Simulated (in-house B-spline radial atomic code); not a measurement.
**Db³⁰⁺: ionisation energy by several methods**

Aim: the ionisation energy of Db³⁰⁺ by several methods, each as the difference of two self-consistent energies (Db³⁰⁺ and the next ion, [Xe] 4f14 5d6).

Program: in-house B-spline radial atomic code version 1. Level of theory: scalar-relativistic (X2C), several functionals, spin-polarised, exact exchange averaged over the configuration; spherical all-electron atom at the radial basis limit. These are calculated values, not measurements, unless marked.

**1. The atom as given**

| Item | Value |
| --- | --- |
| element | dubnium (Z = 105) |
| charge | +30 |
| electrons | 75 |
| configuration | [Xe] 4f14 5d7 |
| nucleus | Fermi, rms radius 5.960 fm |

The outer shells:

[Xe] 4f14 5d7
```
[Xe] core
4f [↑↓][↑↓][↑↓][↑↓][↑↓][↑↓][↑↓]
5d [↑↓][↑↓][↑ ][↑ ][↑ ]
```

Where spins are not typed, each open shell is filled with up spins first.

**2. HSE06**

Settings of the run:

```ini
Z = 105
electrons = 75.0
configuration = [Xe] 4f14 5d7
hamiltonian = x2c
method = hse06
spin_polarised = True
nucleus = fermi
rms_radius = 5.959947587995139
mass_number = 268
atomic_mass = 268.125669
speed_of_light = 137.035999084
exact_exchange = averaged over the configuration
```

Command:

```bash
python run_scf.py task.json out
```

task.json lists these runs, among others, and the program works through them in turn.

Results of the run (chosen fields of its result record, rounded):

```text
{
  "status": "converged",
  "scf [iteration, energy, orbital gradient]": [
    [1, -38973.9780188, 5.86],
    [2, -39114.749701, 2.5],
    [3, -39144.1342527, 0.747],
    [4, -39146.7448574, 0.227],
    [5, -39146.9280275, 0.0891],
    [6, -39146.9740151, 0.00485],
    [7, -39146.9740622, 0.000107],
    [8, -39146.9740622, 3.06e-06],
    [9, -39146.9740622, 1.44e-07]
  ],
  "energy [hartree]": {"total": -39146.9740622, "kinetic": 52550.5816884, "nuclear": -102939.709628, "coulomb": 11833.7032711, "exact_exchange": -144.222161142, "xc": -447.327232612},
  "orbitals [hartree, bohr; first row names the columns]": [
    ["name", "occ", "eps", "<r>", "<r^2>", "<1/r>", "r_max"],
    ["1s up", 1.0, -5949.0173, 0.010027, 0.00015012, 193.8, 0.0050725],
    ["1s down", 1.0, -5949.017, 0.010027, 0.00015012, 193.8, 0.0050725],
    ["2s up", 1.0, -1200.7172, 0.045149, 0.0024959, 47.613, 0.038525],
    ["2s down", 1.0, -1200.6632, 0.045148, 0.0024958, 47.614, 0.038524],
    ["2p up", 3.0, -960.46628, 0.044108, 0.0024115, 29.845, 0.033636],
    ["2p down", 3.0, -960.41293, 0.044107, 0.0024114, 29.846, 0.033634],
    ["3s up", 1.0, -340.02051, 0.1193, 0.016475, 16.277, 0.11127],
    ["3s down", 1.0, -339.99715, 0.1193, 0.016473, 16.277, 0.11127],
    ["3p up", 3.0, -274.79696, 0.12607, 0.018585, 11.675, 0.11658],
    ["3p down", 3.0, -274.77089, 0.12606, 0.018582, 11.675, 0.11658],
    ["3d up", 5.0, -224.5258, 0.11707, 0.016014, 10.229, 0.09666],
    ["3d down", 5.0, -224.4786, 0.11708, 0.016016, 10.228, 0.096676],
    ["4s up", 1.0, -116.03411, 0.25589, 0.074115, 6.7921, 0.24637],
    ["4s down", 1.0, -115.98071, 0.25593, 0.074134, 6.7892, 0.24641],
    ["4p up", 3.0, -94.53096, 0.27946, 0.088851, 5.2422, 0.26789],
    ["4p down", 3.0, -94.48347, 0.27945, 0.088832, 5.2408, 0.26795],
    ["4d up", 5.0, -75.478036, 0.28971, 0.096468, 4.6017, 0.27166],
    ["4d down", 5.0, -75.413548, 0.28976, 0.096485, 4.5997, 0.2718],
    ["5s up", 1.0, -49.857738, 0.49913, 0.27795, 3.1507, 0.48971],
    ["5s down", 1.0, -49.624385, 0.4982, 0.27704, 3.1623, 0.48884],
    ["5p up", 3.0, -42.256607, 0.55154, 0.34007, 2.5679, 0.54166],
    ["5p down", 3.0, -41.968225, 0.55116, 0.33974, 2.572, 0.54095],
    ["4f up", 7.0, -57.766039, 0.27633, 0.088002, 4.2376, 0.22967],
    ["4f down", 7.0, -57.716763, 0.27615, 0.087854, 4.2392, 0.2297],
    ["5d up", 5.0, -34.848613, 0.60106, 0.40612, 2.2501, 0.58715],
    ["5d down", 2.0, -34.63004, 0.60137, 0.40673, 2.2509, 0.58685]
  ],
  "sum_r [bohr^k]": {"-1": 1054.637, "1": 20.00734, "2": 8.639884},
  "ionisation_energy [hartree]": 35.1389592
}
```

It took 2.5 s on 1 thread, shared host.

The run also solves the next ion with the same method; the record keeps the difference, ionisation_energy.

**3. TPSSh**

Changes to the settings of step 2:

```diff
@@ -4,3 +4,3 @@
 hamiltonian = x2c
-method = hse06
+method = tpssh
 spin_polarised = True
```

Result record:

```text
{
  "status": "converged",
  "scf [iteration, energy, orbital gradient]": [
    [1, -39145.9487933, 0.178],
    [2, -39145.9573081, 0.00219],
    [3, -39145.9573201, 0.000857],
    [4, -39145.957321, 0.000364],
    [5, -39145.9573211, 4.6e-05],
    [6, -39145.9573211, 1.47e-05],
    [7, -39145.9573211, 4.59e-06],
    [8, -39145.9573211, 1.9e-06],
    [9, -39145.9573211, 3.04e-07]
  ],
  "energy [hartree]": {"total": -39145.9573211, "kinetic": 52546.4694227, "nuclear": -102934.950413, "coulomb": 11833.1774375, "exact_exchange": -58.1424161846, "xc": -532.511352434},
  "orbitals [hartree, bohr; first row names the columns]": [
    ["name", "occ", "eps", "<r>"],
    ["1s up", 1.0, -5944.776, 0.010028],
    ["1s down", 1.0, -5944.7764, 0.010028],
    ["2s up", 1.0, -1198.6866, 0.045147],
    ["2s down", 1.0, -1198.6434, 0.045146],
    ["2p up", 3.0, -958.79301, 0.044102],
    ["2p down", 3.0, -958.75036, 0.044101],
    ["3s up", 1.0, -338.98813, 0.1193],
    ["3s down", 1.0, -338.9704, 0.1193],
    ["3p up", 3.0, -273.92523, 0.12606],
    ["3p down", 3.0, -273.90444, 0.12605],
    ["3d up", 5.0, -223.76999, 0.11707],
    ["3d down", 5.0, -223.73033, 0.11707],
    ["4s up", 1.0, -115.5068, 0.25591],
    ["4s down", 1.0, -115.46459, 0.25597],
    ["4p up", 3.0, -94.086843, 0.27952],
    ["4p down", 3.0, -94.052829, 0.27954],
    ["4d up", 5.0, -75.109467, 0.28987],
    ["4d down", 5.0, -75.062944, 0.28987],
    ["5s up", 1.0, -49.645695, 0.49914],
    ["5s down", 1.0, -49.449632, 0.49822],
    ["5p up", 3.0, -42.097933, 0.55157],
    ["5p down", 3.0, -41.858623, 0.5511],
    ["4f up", 7.0, -57.507513, 0.27639],
    ["4f down", 7.0, -57.462609, 0.27623],
    ["5d up", 5.0, -34.758654, 0.60079],
    ["5d down", 2.0, -34.54367, 0.60106]
  ],
  "sum_r [bohr^k]": {"-1": 1054.572, "1": 20.00813, "2": 8.639699},
  "ionisation_energy [hartree]": 35.1411193
}
```

It took 1.2 s on 1 thread, shared host.

Meta-GGA runs start from a PBE run whose iterations are not counted.

**4. BHandHLYP**

Changes to the settings of step 3:

```diff
@@ -4,3 +4,3 @@
 hamiltonian = x2c
-method = tpssh
+method = bhandhlyp
 spin_polarised = True
```

Result record:

```text
{
  "status": "converged",
  "scf [iteration, energy, orbital gradient]": [
    [1, -38973.1032299, 5.88],
    [2, -39116.9984769, 2.42],
    [3, -39143.60218, 0.737],
    [4, -39146.1030874, 0.229],
    [5, -39146.2990373, 0.0869],
    [6, -39146.3419686, 0.00422],
    [7, -39146.3420008, 0.000175],
    [8, -39146.3420009, 6.56e-06],
    [9, -39146.3420009, 2.63e-07]
  ],
  "energy [hartree]": {"total": -39146.3420009, "kinetic": 52540.2279984, "nuclear": -102929.666488, "coulomb": 11833.7132561, "exact_exchange": -290.735502296, "xc": -299.881265003},
  "orbitals [hartree, bohr; first row names the columns]": [
    ["name", "occ", "eps", "<r>"],
    ["1s up", 1.0, -5959.4045, 0.010026],
    ["1s down", 1.0, -5959.4038, 0.010026],
    ["2s up", 1.0, -1204.7349, 0.045143],
    ["2s down", 1.0, -1204.6711, 0.045142],
    ["2p up", 3.0, -963.78149, 0.044108],
    ["2p down", 3.0, -963.71383, 0.044106],
    ["3s up", 1.0, -342.00676, 0.11928],
    ["3s down", 1.0, -341.97844, 0.11928],
    ["3p up", 3.0, -276.45752, 0.12605],
    ["3p down", 3.0, -276.42522, 0.12604],
    ["3d up", 5.0, -225.86762, 0.11708],
    ["3d down", 5.0, -225.80774, 0.11709],
    ["4s up", 1.0, -117.07887, 0.25588],
    ["4s down", 1.0, -117.00823, 0.25593],
    ["4p up", 3.0, -95.417174, 0.27928],
    ["4p down", 3.0, -95.352453, 0.27929],
    ["4d up", 5.0, -76.166876, 0.28946],
    ["4d down", 5.0, -76.075174, 0.28965],
    ["5s up", 1.0, -50.293275, 0.49977],
    ["5s down", 1.0, -49.997026, 0.49867],
    ["5p up", 3.0, -42.610896, 0.55174],
    ["5p down", 3.0, -42.230976, 0.55131],
    ["4f up", 7.0, -58.228623, 0.27628],
    ["4f down", 7.0, -58.169573, 0.27608],
    ["5d up", 5.0, -35.049683, 0.60145],
    ["5d down", 2.0, -34.812866, 0.60172]
  ],
  "sum_r [bohr^k]": {"-1": 1054.494, "1": 20.00855, "2": 8.642695},
  "ionisation_energy [hartree]": 35.1323044
}
```

It took 0.88 s on 1 thread, shared host.

**5. All methods side by side**

| method | rung | total energy (hartree) | ΔSCF (eV) | −ε highest (eV) | ΔSCF less tabulated (eV) |
| --- | --- | --- | --- | --- | --- |
| TPSSh | global hybrid | -39145.9573 | 956.24 | 939.98 (5d down) | +8.24 |
| BHandHLYP | global hybrid | -39146.3420 | 956.00 | 947.31 (5d down) | +8.00 |
| HSE06 | range-separated hybrid | -39146.9741 | 956.18 | 942.33 (5d down) | +8.18 |

The tabulated ionisation energy is 948 ± 4 eV (tabulated theoretical; NIST Atomic Spectra Database). BHandHLYP comes nearest (+8.00 eV) and TPSSh is farthest (+8.24 eV, 0.87 %). All methods miss on the same side by much the same amount, which points to something that they share. Relativistic terms that these runs lack can be as large as the gaps between close methods, so the nearest may be so by luck. Spin-orbit coupling is left out. Open shells are averaged (over orientations, and over spins where the run is restricted), while tables refer to the lowest levels.

Cost against accuracy (CPU time on one thread of a shared host; * marks runs that also wrote radial tables):

| method | CPU time | miss (eV) |
| --- | --- | --- |
| BHandHLYP | 0.88 s | +8.00 |
| TPSSh | 1.2 s | +8.24 |
| HSE06 | 2.5 s | +8.18 |
